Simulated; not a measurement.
# C₂H₄ClOSi radical: one molecule under many settings

How do the results and run time of C₂H₄ClOSi radical respond when the settings are drawn wide?

Program: an electronic-structure code, Gaussian basis. Level of theory: the settings change from run to run. These are calculated values, not measurements.

**1. The molecule**

The structure was relaxed beforehand with PBE0-D4 in a triple-zeta def2 set.

SMILES `C=C[Si](O)Cl`, 9 atoms, charge 0, spin multiplicity 2.

Atoms are counted from 1 here; the program's logs count them from 0.

Bond lengths: C1–C2 1.332 Å, C1–H6 1.085 Å, C1–H7 1.086 Å, C2–Si3 1.844 Å, C2–H8 1.087 Å, Si3–O4 1.643 Å, Si3–Cl5 2.071 Å, O4–H9 0.959 Å. Angles: C2–C1–H6 121.6°, C2–C1–H7 121.8°, H6–C1–H7 116.6°, C1–C2–Si3 122.4°, C1–C2–H8 119.7°, Si3–C2–H8 117.8°, C2–Si3–O4 106.9°, C2–Si3–Cl5 110.0°, O4–Si3–Cl5 111.1°, Si3–O4–H9 117.7°.

**2. SVWN5/def2-TZVPP**

This run has restricted open-shell orbitals, atoms shaken by 0.08 Å, a grid of angular degree 11, the search for lower states set to light.

File in.yaml:

```yaml
crystal:
  periodic: [false, false, false]
  atoms:
    - {symbol: C, position_ang: [-0.631886, -1.315602, -0.527381]}
    - {symbol: C, position_ang: [-0.170861, -0.805886, 0.594330]}
    - {symbol: Si, position_ang: [0.866204, 0.829277, 0.561310]}
    - {symbol: O, position_ang: [0.828944, 1.470522, -0.879577]}
    - {symbol: Cl, position_ang: [0.178626, 2.118309, 1.941620]}
    - {symbol: H, position_ang: [-0.318999, -0.892835, -1.582065]}
    - {symbol: H, position_ang: [-1.330969, -2.339422, -0.581644]}
    - {symbol: H, position_ang: [-0.379034, -1.236211, 1.549252]}
    - {symbol: H, position_ang: [1.287141, 2.060943, -1.156245]}
basis:
  gaussian: {orbitals: def2-TZVPP, final_grid: {core_spheres: 5, valence_spheres: 4, degree: 11}}
magnetization: {spin_polarized: false, initial_magnetization: 1}
hamiltonian: {xc: {name: SVWN5}}
scf: {lower_state_search: light}
output: {forces: true}
```

Launch:

```sh
dft run in.yaml --threads 4 --pin off --events-out ev --progress --plain --max-ram 10444MiB
```

Standard output, cut to the lines that bear on the results:

```text
Functional definition: SVWN5
  name "SVWN5"
  cite "Dirac, Proc. Camb. Phil. Soc. 26, 376 (1930) doi:10.1017/S0305004100016108"
  cite "Slater, Phys. Rev. 81, 385 (1951) doi:10.1103/PhysRev.81.385"
  cite "Vosko, Wilk & Nusair, Can. J. Phys. 58, 1200 (1980) doi:10.1139/p80-159"
[...]
1329 factors; their error is unknown
[...]
mean field -24482.10877222 eV, -899.7009028098 hartree, gradient 5.1e-5 eV, S^2 0.750000; 1 other end points of the search recorded, 0 dependent functions left out
[...]
reference -24482.10880590 eV, -899.7009040474 hartree; 28, 27 occupied and 205, 206 virtual orbitals, 1329 factors
Total energy: -24482.10880590 eV, -899.7009040474 hartree
Atom 0 at    -0.631886    -1.315602    -0.527381 Å, force    -0.954901    -2.262220    -2.727914 eV/Å
Atom 1 at    -0.170861    -0.805886     0.594330 Å, force     0.847758     2.144443    -0.561326 eV/Å
Atom 2 at     0.866204     0.829277     0.561310 Å, force     0.003615    -2.572610     1.415035 eV/Å
Atom 3 at     0.828944     1.470522    -0.879577 Å, force    -9.439400   -11.246400     3.685373 eV/Å
Atom 4 at     0.178626     2.118309     1.941620 Å, force    -0.352740     0.509249     0.618904 eV/Å
Atom 5 at    -0.318999    -0.892835    -1.582065 Å, force    -0.817745    -0.618607     1.970293 eV/Å
Atom 6 at    -1.330969    -2.339422    -0.581644 Å, force     1.773690     2.532769     0.208833 eV/Å
Atom 7 at    -0.379034    -1.236211     1.549252 Å, force    -0.257274    -0.331671     0.909231 eV/Å
Atom 8 at     1.287141     2.060943    -1.156245 Å, force     9.196997    11.845048    -5.518429 eV/Å
Dipole moment:     0.092110    -0.030055    -0.235660 e Å
```

Run time: 1.2 s. Hardware: 4 threads of AMD EPYC 9R45, shared host.

Largest force 15.979 eV/Å, dipole 1.22 D.

**3. BHLYP/STO-3G**

Options: high accuracy.

File in.yaml:

```yaml
crystal:
  periodic: [false, false, false]
  atoms:
    - {symbol: C, position_ang: [-0.625414, -1.352902, -0.528805]}
    - {symbol: C, position_ang: [-0.206910, -0.751831, 0.583996]}
    - {symbol: Si, position_ang: [0.841748, 0.764136, 0.553203]}
    - {symbol: O, position_ang: [0.752327, 1.377410, -0.968398]}
    - {symbol: Cl, position_ang: [0.154778, 2.130670, 1.950154]}
    - {symbol: H, position_ang: [-0.407323, -0.946495, -1.511221]}
    - {symbol: H, position_ang: [-1.210267, -2.267875, -0.499439]}
    - {symbol: H, position_ang: [-0.436263, -1.190937, 1.552101]}
    - {symbol: H, position_ang: [1.225923, 2.191323, -1.148689]}
basis:
  gaussian: {orbitals: STO-3G}
magnetization: {spin_polarized: true, initial_magnetization: 1}
hamiltonian: {xc: {name: BHLYP}}
accuracy: high
output: {forces: true}
```

The command is unchanged.

Standard output, cut to the lines that bear on the results:

```text
Functional definition: BHLYP
  name "BHLYP"
  cite "Becke, J. Chem. Phys. 98, 1372 (1993) doi:10.1063/1.464304"
  cite "Becke, Phys. Rev. A 38, 3098 (1988) doi:10.1103/PhysRevA.38.3098"
  cite "Lee, Yang & Parr, Phys. Rev. B 37, 785 (1988) doi:10.1103/PhysRevB.37.785"
[...]
756 factors; integrals over basis functions are off by at most 3.7e-9 eV
[...]
mean field -24302.64477567 eV, -893.1057225817 hartree, gradient 3.2e-8 eV, S^2 0.762443; 0 other end points of the search recorded, 0 dependent functions left out
[...]
reference -24302.64480061 eV, -893.1057234982 hartree; 28, 27 occupied and 9, 10 virtual orbitals, 756 factors
Total energy: -24302.64480061 eV, -893.1057234982 hartree
Atom 0 at    -0.625414    -1.352902    -0.528805 Å, force     0.171921     0.186321     0.661618 eV/Å
Atom 1 at    -0.206910    -0.751831     0.583996 Å, force    -0.285982     0.101142    -0.527646 eV/Å
Atom 2 at     0.841748     0.764136     0.553203 Å, force     1.313850    -0.906012     0.154696 eV/Å
Atom 3 at     0.752327     1.377410    -0.968398 Å, force    -1.823031    -2.024941    -0.750749 eV/Å
Atom 4 at     0.154778     2.130670     1.950154 Å, force    -0.552170     0.791004     0.700687 eV/Å
Atom 5 at    -0.407323    -0.946495    -1.511221 Å, force    -0.008103     0.016991    -0.206524 eV/Å
Atom 6 at    -1.210267    -2.267875    -0.499439 Å, force    -0.066580    -0.136963    -0.108214 eV/Å
Atom 7 at    -0.436263    -1.190937     1.552101 Å, force    -0.048427    -0.051014     0.024924 eV/Å
Atom 8 at     1.225923     2.191323    -1.148689 Å, force     1.298521     2.023472     0.051208 eV/Å
Dipole moment:     0.385182    -0.218835    -0.365124 e Å
```

It took 0.85 s on 4 threads of AMD EPYC 9R45, shared host.

Largest force 2.826 eV/Å, dipole 2.76 D, ⟨S²⟩ 0.762.

**4. BHLYP/aug-cc-pVTZ**

Set apart from the defaults: charge +1, multiplicity 1, unrestricted orbitals, D3(BJ) with three-body dispersion.

in.yaml: that of step 3 with these lines changed.

```diff
@@ -13,6 +13,5 @@
 basis:
-  gaussian: {orbitals: STO-3G}
-magnetization: {spin_polarized: true, initial_magnetization: 1}
-hamiltonian: {xc: {name: BHLYP}}
-accuracy: high
-output: {forces: true}
+  gaussian: {orbitals: aug-cc-pVTZ}
+total_charge: 1
+magnetization: {spin_polarized: true, initial_magnetization: 0}
+hamiltonian: {xc: {name: BHLYP}, dispersion: d3bjatm}
```

Same command.

Standard output:

```text
Functional definition: BHLYP
  name "BHLYP"
  cite "Becke, J. Chem. Phys. 98, 1372 (1993) doi:10.1063/1.464304"
  cite "Becke, Phys. Rev. A 38, 3098 (1988) doi:10.1103/PhysRevA.38.3098"
  cite "Lee, Yang & Parr, Phys. Rev. B 37, 785 (1988) doi:10.1103/PhysRevB.37.785"
  parameter a = 0.5
  exchange = (1 - a)*b88_x + a*exact_x
  correlation = lyp_c
1731 factors; their error is unknown
mean field evaluation 1: about -24566.0025 eV, gradient 5.9e1 eV
mean field evaluation 2: about -24551.2366 eV, gradient 8.1e1 eV
mean field evaluation 4: about -24579.5044 eV, gradient 3.7e0 eV
mean field evaluation 8: about -24579.5704 eV, gradient 8.4e-2 eV
mean field evaluation 16: about -24579.7122 eV, gradient 4.2e-4 eV
mean field -24579.71224076 eV, -903.2877641207 hartree, gradient 6.3e-5 eV, S^2 0.000000; 1 other end points of the search recorded, 0 dependent functions left out
reference -24579.71243754 eV, -903.2877713521 hartree; 27, 27 occupied and 303, 303 virtual orbitals, 1731 factors
Total energy: -24580.05432029 eV, -903.3003353116 hartree
```

Run time: 9 s. Hardware: 4 threads of AMD EPYC 9R45, shared host; peak memory 2.1 GiB.

⟨S²⟩ 0.000.

**5. B3LYP5/cc-pVDZ**

Options: a point charge of 1.00 e beside it, high accuracy.

in.yaml: that of step 4 with these lines changed.

```diff
@@ -13,5 +13,6 @@
 basis:
-  gaussian: {orbitals: aug-cc-pVTZ}
-total_charge: 1
-magnetization: {spin_polarized: true, initial_magnetization: 0}
-hamiltonian: {xc: {name: BHLYP}, dispersion: d3bjatm}
+  gaussian: {orbitals: cc-pVDZ, point_charges: [{charge: 1.00, position_ang: [6.040, -0.848, 0.366]}]}
+magnetization: {spin_polarized: true, initial_magnetization: 1}
+hamiltonian: {xc: {name: B3LYP5}}
+accuracy: high
+output: {forces: true}
```

Launched as before.

Standard output, cut to the lines that bear on the results:

```text
Functional definition: B3LYP5
  name "B3LYP5"
  cite "Stephens, Devlin, Chabalowski & Frisch, J. Phys. Chem. 98, 11623 (1994) doi:10.1021/j100096a001"
  cite "Becke, Phys. Rev. A 38, 3098 (1988) doi:10.1103/PhysRevA.38.3098"
  cite "Lee, Yang & Parr, Phys. Rev. B 37, 785 (1988) doi:10.1103/PhysRevB.37.785"
  cite "Vosko, Wilk & Nusair, Can. J. Phys. 58, 1200 (1980) doi:10.1139/p80-159"
[...]
2269 factors; integrals over basis functions are off by at most 3.6e-9 eV
[...]
mean field -24582.54948719 eV, -903.3920310037 hartree, gradient 8.9e-8 eV, S^2 0.752663; 0 other end points of the search recorded, 0 dependent functions left out
[...]
reference -24582.54952895 eV, -903.3920325382 hartree; 28, 27 occupied and 70, 71 virtual orbitals, 2269 factors
Total energy: -24582.54952895 eV, -903.3920325382 hartree
Atom 0 at    -0.625414    -1.352902    -0.528805 Å, force    -0.087503    -0.211139    -0.335079 eV/Å
Atom 1 at    -0.206910    -0.751831     0.583996 Å, force     0.156250     0.009012     0.308336 eV/Å
Atom 2 at     0.841748     0.764136     0.553203 Å, force     0.332205    -0.529176     0.824254 eV/Å
Atom 3 at     0.752327     1.377410    -0.968398 Å, force    -0.098614     0.079394    -1.200344 eV/Å
Atom 4 at     0.154778     2.130670     1.950154 Å, force    -0.129100     0.462330     0.511108 eV/Å
Atom 5 at    -0.407323    -0.946495    -1.511221 Å, force     0.050470     0.123776    -0.319945 eV/Å
Atom 6 at    -1.210267    -2.267875    -0.499439 Å, force    -0.222585    -0.257297     0.006101 eV/Å
Atom 7 at    -0.436263    -1.190937     1.552101 Å, force    -0.076235    -0.109015     0.311860 eV/Å
Atom 8 at     1.225923     2.191323    -1.148689 Å, force     0.109817     0.430574    -0.120945 eV/Å
Dipole moment:    -0.052168    -0.089113    -0.239619 e Å
```

Wall time 2.6 s (4 threads of AMD EPYC 9R45, shared host); peak memory 0.63 GiB.

Largest force 1.207 eV/Å, dipole 1.25 D, ⟨S²⟩ 0.753.

**6. BHLYP/def2-TZVPP**

Options: atoms shaken by 0.03 Å, a grid of angular degree 47, D4 dispersion.

File in.yaml:

```yaml
crystal:
  periodic: [false, false, false]
  atoms:
    - {symbol: C, position_ang: [-0.674165, -1.334743, -0.510676]}
    - {symbol: C, position_ang: [-0.232498, -0.763777, 0.542684]}
    - {symbol: Si, position_ang: [0.821054, 0.798037, 0.497333]}
    - {symbol: O, position_ang: [0.721882, 1.417323, -0.999098]}
    - {symbol: Cl, position_ang: [0.165876, 2.134375, 1.962759]}
    - {symbol: H, position_ang: [-0.406785, -0.878832, -1.590566]}
    - {symbol: H, position_ang: [-1.202647, -2.233585, -0.555343]}
    - {symbol: H, position_ang: [-0.456315, -1.177913, 1.555119]}
    - {symbol: H, position_ang: [1.226133, 2.193840, -1.157094]}
basis:
  gaussian: {orbitals: def2-TZVPP, final_grid: {core_spheres: 20, valence_spheres: 16, degree: 47}}
magnetization: {spin_polarized: true, initial_magnetization: 1}
hamiltonian: {xc: {name: BHLYP}, dispersion: d4}
output: {forces: true}
```

Same command.

Standard output, cut to the lines that bear on the results:

```text
Functional definition: BHLYP
  name "BHLYP"
  cite "Becke, J. Chem. Phys. 98, 1372 (1993) doi:10.1063/1.464304"
  cite "Becke, Phys. Rev. A 38, 3098 (1988) doi:10.1103/PhysRevA.38.3098"
  cite "Lee, Yang & Parr, Phys. Rev. B 37, 785 (1988) doi:10.1103/PhysRevB.37.785"
[...]
1509 factors; their error is unknown
[...]
mean field -24587.21607611 eV, -903.5635249834 hartree, gradient 5.1e-5 eV, S^2 0.753979; 0 other end points of the search recorded, 0 dependent functions left out
[...]
reference -24587.21625367 eV, -903.5635315085 hartree; 28, 27 occupied and 205, 206 virtual orbitals, 1509 factors
Total energy: -24587.51279765 eV, -903.5744292987 hartree
Atom 0 at    -0.674165    -1.334743    -0.510676 Å, force     0.770192     0.901554    -5.475528 eV/Å
Atom 1 at    -0.232498    -0.763777     0.542684 Å, force     0.905126     1.588755     3.595831 eV/Å
Atom 2 at     0.821054     0.798037     0.497333 Å, force    -0.360888    -0.743893     0.538990 eV/Å
Atom 3 at     0.721882     1.417323    -0.999098 Å, force    -0.290551    -0.250466     0.072297 eV/Å
Atom 4 at     0.165876     2.134375     1.962759 Å, force     0.039276    -0.174987    -0.287827 eV/Å
Atom 5 at    -0.406785    -0.878832    -1.590566 Å, force    -0.797167    -1.170304     2.775646 eV/Å
Atom 6 at    -1.202647    -2.233585    -0.555343 Å, force    -0.793240    -1.023166     0.158875 eV/Å
Atom 7 at    -0.456315    -1.177913     1.555119 Å, force     0.277763     0.369336    -1.096773 eV/Å
Atom 8 at     1.226133     2.193840    -1.157094 Å, force     0.249487     0.503171    -0.281511 eV/Å
Dipole moment:     0.140106    -0.118353    -0.228249 e Å
```

Wall time 3.2 s (4 threads of AMD EPYC 9R45, shared host); peak memory 0.88 GiB.

Largest force 5.602 eV/Å, dipole 1.41 D, ⟨S²⟩ 0.754.

[end of part 1 of 2]
